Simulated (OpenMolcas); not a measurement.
# Ir⁵⁺ among point charges: CASSCF and CASPT2 levels and susceptibility, part 2 of 2

Aim: the splitting of the states of Ir⁵⁺ in the field of 4 point charges, its lowest levels with spin-orbit coupling and its magnetic susceptibility.

OpenMolcas 26.06; ANO-RCC-VDZP, DKH2, active space 4 electrons in 5 orbitals (5d), orbitals: per spin and parity. Surroundings: 4 point charges of -0.8 e arranged as a square (D4h), 1.78 Å from the ion. The steps go on from the part before.

## (7) CASPT2: IPEA 0.25, imaginary shift 0.1 (closed shells correlated: 5s 5p)

a.inp reads:

```
>>> COPY JOB001 $Project.JobIph
&CASPT2
Multistate=5 1 2 3 4 5
NoMult
Frozen=14 16
IPEA=0.25
Imaginary=0.1
MaxIter=60
WThr=0.0 0.3 0.05
PrWF=0.5
NoMix
>>> COPY JOB002 $Project.JobIph
&CASPT2
Multistate=45 1 2 3 4 5 6 7 8 9 10 11 12 13 14 15 16 17 18 19 20 21 22
23 24 25 26 27 28 29 30 31 32 33 34 35 36 37 38 39 40 41 42 43 44 45
NoMult
Frozen=14 16
IPEA=0.25
Imaginary=0.1
MaxIter=60
WThr=0.0 0.3 0.05
PrWF=0.5
NoMix
>>> COPY JOB003 $Project.JobIph
&CASPT2
Multistate=50 1 2 3 4 5 6 7 8 9 10 11 12 13 14 15 16 17 18 19 20 21 22
23 24 25 26 27 28 29 30 31 32 33 34 35 36 37 38 39 40 41 42 43 44 45 46
47 48 49 50
NoMult
Frozen=14 16
IPEA=0.25
Imaginary=0.1
MaxIter=60
WThr=0.0 0.3 0.05
PrWF=0.5
NoMix
```

Run with:

```sh
> OMP_NUM_THREADS=1 MOLCAS_MEM=1689 MOLCAS_PROJECT=a pymolcas a.inp > a.log
```

What it wrote:

```text
Orbital specifications:
      -----------------------

      Symmetry species                           1   2
                                                ag  au
      Frozen orbitals                           14  16
      Inactive orbitals                          1   3
      Active orbitals                            5   0
      Secondary orbitals                         7  13
      Deleted orbitals                           0   0
      Number of basis functions                 27  32
Type of calculation                        SS-CASPT2
      Fock operator                              state-specific
      IPEA shift                                 0.25
      Real shift                                 0.00
      Imaginary shift                            0.10
      The input orbitals will be transformed to quasi-canonical
Reference energy:      -17809.9710248973
      E2 (Non-variational):      -0.1539373460
      Shift correction:          -0.0000618481
      E2 (Variational):          -0.1539991942
      Total energy:          -17810.1250240915
      Residual norm:              0.0000008183
      Reference weight:           0.97094
      Contributions to the CASPT2 correlation energy
      Active & Virtual Only:         -0.0214279145
      One Inactive Excited:          -0.0776208610
      Two Inactive Excited:          -0.0548885705
Reference energy:      -17809.9459470579
      E2 (Non-variational):      -0.1535315355
      Shift correction:          -0.0000615450
      E2 (Variational):          -0.1535930805
      Total energy:          -17810.0995401384
      Residual norm:              0.0000008497
      Reference weight:           0.97103
      Contributions to the CASPT2 correlation energy
      Active & Virtual Only:         -0.0212499315
      One Inactive Excited:          -0.0775204687
      Two Inactive Excited:          -0.0547611353
::    CASPT2 Root  1     Total energy: -17810.12502409
::    CASPT2 Root  2     Total energy: -17810.09954014
::    CASPT2 Root  3     Total energy: -17810.06661724
::    CASPT2 Root  4     Total energy: -17810.06661724
::    CASPT2 Root  5     Total energy: -17810.06070686
Orbital specifications:
      -----------------------

      Symmetry species                           1   2
                                                ag  au
      Frozen orbitals                           14  16
      Inactive orbitals                          1   3
      Active orbitals                            5   0
      Secondary orbitals                         7  13
      Deleted orbitals                           0   0
      Number of basis functions                 27  32
Type of calculation                        SS-CASPT2
      Fock operator                              state-specific
      IPEA shift                                 0.25
      Real shift                                 0.00
      Imaginary shift                            0.10
      The input orbitals will be transformed to quasi-canonical
Reference energy:      -17809.8741052553
      E2 (Non-variational):      -0.1582537246
      Shift correction:          -0.0000713635
      E2 (Variational):          -0.1583250880
      Total energy:          -17810.0324303433
      Residual norm:              0.0000004548
      Reference weight:           0.96937
      Contributions to the CASPT2 correlation energy
      Active & Virtual Only:         -0.0227290168
      One Inactive Excited:          -0.0822739825
      Two Inactive Excited:          -0.0532507253
Reference energy:      -17809.8741052553
      E2 (Non-variational):      -0.1582537229
      Shift correction:          -0.0000713634
      E2 (Variational):          -0.1583250863
      Total energy:          -17810.0324303416
      Residual norm:              0.0000004548
      Reference weight:           0.96937
      Contributions to the CASPT2 correlation energy
      Active & Virtual Only:         -0.0227290148
      One Inactive Excited:          -0.0822739828
      Two Inactive Excited:          -0.0532507253
::    CASPT2 Root  1     Total energy: -17810.03243034
::    CASPT2 Root  2     Total energy: -17810.03243034
::    CASPT2 Root  3     Total energy: -17810.03240802
::    CASPT2 Root  4     Total energy: -17810.03094104
::    CASPT2 Root  5     Total energy: -17810.02434569
::    CASPT2 Root  6     Total energy: -17810.02110973
::    CASPT2 Root  7     Total energy: -17810.02110973
::    CASPT2 Root  8     Total energy: -17810.01833437
::    CASPT2 Root  9     Total energy: -17810.01377977
::    CASPT2 Root 10     Total energy: -17810.01328102
::    CASPT2 Root 11     Total energy: -17810.01328102
::    CASPT2 Root 12     Total energy: -17810.00695525
::    CASPT2 Root 13     Total energy: -17810.00418312
::    CASPT2 Root 14     Total energy: -17810.00418312
::    CASPT2 Root 15     Total energy: -17810.00642672
::    CASPT2 Root 16     Total energy: -17810.00439838
::    CASPT2 Root 17     Total energy: -17809.99414904
::    CASPT2 Root 18     Total energy: -17809.99414903
::    CASPT2 Root 19     Total energy: -17809.99394551
::    CASPT2 Root 20     Total energy: -17809.98666720
::    CASPT2 Root 21     Total energy: -17809.98666719
::    CASPT2 Root 22     Total energy: -17809.98566221
::    CASPT2 Root 23     Total energy: -17809.98112324
::    CASPT2 Root 24     Total energy: -17809.97959018
::    CASPT2 Root 25     Total energy: -17809.97342849
::    CASPT2 Root 26     Total energy: -17809.97342848
::    CASPT2 Root 27     Total energy: -17809.96608504
::    CASPT2 Root 28     Total energy: -17809.96256548
::    CASPT2 Root 29     Total energy: -17809.95961858
::    CASPT2 Root 30     Total energy: -17809.95961858
Orbital specifications:
      -----------------------

      Symmetry species                           1   2
                                                ag  au
      Frozen orbitals                           14  16
      Inactive orbitals                          1   3
      Active orbitals                            5   0
      Secondary orbitals                         7  13
      Deleted orbitals                           0   0
      Number of basis functions                 27  32
Type of calculation                        SS-CASPT2
      Fock operator                              state-specific
      IPEA shift                                 0.25
      Real shift                                 0.00
      Imaginary shift                            0.10
      The input orbitals will be transformed to quasi-canonical
Reference energy:      -17809.8356581266
      E2 (Non-variational):      -0.1587823403
      Shift correction:          -0.0000686535
      E2 (Variational):          -0.1588509937
      Total energy:          -17809.9945091203
      Residual norm:              0.0000002844
      Reference weight:           0.96940
      Contributions to the CASPT2 correlation energy
      Active & Virtual Only:         -0.0216511656
      One Inactive Excited:          -0.0861909648
      Two Inactive Excited:          -0.0509402099
Reference energy:      -17809.8340665333
      E2 (Non-variational):      -0.1596512905
      Shift correction:          -0.0000702977
      E2 (Variational):          -0.1597215882
      Total energy:          -17809.9937881215
      Residual norm:              0.0000002948
      Reference weight:           0.96906
      Contributions to the CASPT2 correlation energy
      Active & Virtual Only:         -0.0217474856
      One Inactive Excited:          -0.0869422145
      Two Inactive Excited:          -0.0509615904
::    CASPT2 Root  1     Total energy: -17809.99450912
::    CASPT2 Root  2     Total energy: -17809.99378812
::    CASPT2 Root  3     Total energy: -17809.99378812
::    CASPT2 Root  4     Total energy: -17809.99184200
::    CASPT2 Root  5     Total energy: -17809.98788416
::    CASPT2 Root  6     Total energy: -17809.97983243
::    CASPT2 Root  7     Total energy: -17809.97525867
::    CASPT2 Root  8     Total energy: -17809.97525865
::    CASPT2 Root  9     Total energy: -17809.97403910
::    CASPT2 Root 10     Total energy: -17809.97417690
::    CASPT2 Root 11     Total energy: -17809.97300185
::    CASPT2 Root 12     Total energy: -17809.97300184
::    CASPT2 Root 13     Total energy: -17809.97201969
::    CASPT2 Root 14     Total energy: -17809.95767131
::    CASPT2 Root 15     Total energy: -17809.96242167
::    CASPT2 Root 16     Total energy: -17809.94783662
::    CASPT2 Root 17     Total energy: -17809.94783662
::    CASPT2 Root 18     Total energy: -17809.94937549
::    CASPT2 Root 19     Total energy: -17809.94937549
::    CASPT2 Root 20     Total energy: -17809.94141529
::    CASPT2 Root 21     Total energy: -17809.94168994
::    CASPT2 Root 22     Total energy: -17809.94365890
::    CASPT2 Root 23     Total energy: -17809.93334021
::    CASPT2 Root 24     Total energy: -17809.92918077
::    CASPT2 Root 25     Total energy: -17809.92508335
::    CASPT2 Root 26     Total energy: -17809.92508335
::    CASPT2 Root 27     Total energy: -17809.92256774
::    CASPT2 Root 28     Total energy: -17809.91829609
::    CASPT2 Root 29     Total energy: -17809.91899638
::    CASPT2 Root 30     Total energy: -17809.91697304
```

This run took 6.5 s in all on 1 thread of Arm Neoverse V2, shared host.

SS-CASPT2: lowest energy less the reference's lowest, -0.1540 hartree; reference weights 0.962 to 0.971.

Spin-free states, with their symmetry labels:

```tsv
state	degeneracy	E (cm-1)	free-ion L (%)
5B1	1	0	D (100)
5B2	1	5593	D (100)
5E	2	12819	D (100)
5A1	1	14116	D (100)
3E	2	20322	H (69)
3B1	1	20327	H (72)
3A2	1	20649	H (68)
3A1	1	22096	H (51)
3E	2	22807	H (29)
3B1	1	23416	F (56)
3A2	1	24415	H (48)
3E	2	24525	F (46)
3B2	1	25913	H (78)
3A2	1	26029	P (72)
3B2	1	26474	F (77)
3E	2	26522	H (51)
1A1	1	28645	I (89)
3E	2	28724	H (40)
3A1	1	28768	G (65)
1E	2	28803	I (88)
1B1	1	29230	I (88)
1A1	1	30099	G (44)
3E	2	30366	H (35)
3A2	1	30586	F (54)
```

With spin-orbit coupling:

| E (cm-1) | Degeneracy | Label | 2S+1 | g |
| --- | --- | --- | --- | --- |
| 0 | 1 | A1 | 5 |  |
| 2950 | 1 | A2 | 5 |  |
| 5710 | 2 | E | 5 | 0.00 0.00 0.46 |
| 7540 | 1 | B1 | 5 |  |
| 12170 | 1 | B2 | 5 |  |
| 12550 | 1 | A1 | 5 |  |
| 12940 | 2 | E | 5 | 0.00 0.00 5.14 |
| 14130 | 2 | E | 5 | 0.00 0.00 2.32 |
| 15310 | 1 | A2 | 5 |  |
| 15360 | 1 | A1 | 5 |  |
| 18250 | 1 | B1 | 5 |  |
| 18590 | 1 | B2 | 5 |  |
| 18820 | 2 | E | 5 | 0.00 0.00 2.93 |
| 19050 | 1 | A2 | 5 |  |
| 20060 | 1 | A1 | 3 |  |
| 20580 | 2 | E | 3 | 0.00 0.00 0.83 |
| 20890 | 1 | B2 | 5 |  |
| 21590 | 2 | E | 5 | 0.00 0.00 5.77 |
| 21670 | 1 | B1 | 5 |  |
| 23810 | 1 | A1 | 3 |  |
| 24560 | 2 | E | 3 | 0.00 0.00 5.61 |
| 24800 | 1 | B2 | 3 |  |
| 25220 | 1 | B1 | 3 |  |
| 25880 | 2 | E | 3 | 0.00 0.00 1.03 |

Powder χT (cm³ K/mol): 0.00 at 2 K, 0.00 at 5 K, 0.00 at 10 K, 0.01 at 20 K, 0.02 at 50 K, 0.03 at 100 K, 0.05 at 150 K, 0.06 at 200 K, 0.08 at 250 K, 0.09 at 300 K.

## (8) The methods side by side

A. CASSCF
B. SS-CASPT2, IPEA 0.25, imaginary shift 0.1 (closed shells correlated: 5s 5p)

```tsv
method	ground state	first state of that spin (cm-1)	first gap with spin-orbit (cm-1)	χT at 300 K
A	5B1	5B2 5504	2586.4	0.11
B	5B1	5B2 5593	2948.3	0.09
```

## (9) Results

This closing draws on all 2 parts.

| quantity | value |
| --- | --- |
| method | SS-CASPT2, IPEA 0.25, imaginary shift 0.1 (closed shells correlated: 5s 5p) |
| spin-free ground state | 5B1, 1-fold in its orbital part |
| first state of the same spin within the active space | 5B2 at 5590 cm⁻¹ |
| lowest level | 1-fold A1 |
| next level | 2948.3 cm⁻¹ |
| χT at 300 K | 0.09 cm³ K/mol |
| effective moment at 300 K | 0.86 μB |

Cost by method:

```tsv
method	time of its own steps	time with the reference
A. CASSCF	23 s	23 s
B. SS-CASPT2, IPEA 0.25, imaginary shift 0.1, +5s 5p	6.5 s	30 s
```

Times are of one thread on a shared host.

The spin-free ground state (5B1) comes to 100 % from free-ion D terms and keeps the highest spin of the shell. χT at 300 K is 0.09, against 3.01 cm³ K/mol for the spin alone, so spin-orbit coupling lowers it. An active space of the d shell alone favours high spin; real ions in strong fields can be low spin. The field of point charges can differ much from that of real complexes. With metal d orbitals alone active, the gaps between spin states are rough; where two lie within a few thousand cm-1, their order is open. This is an electrostatic model: the charges have no orbitals.
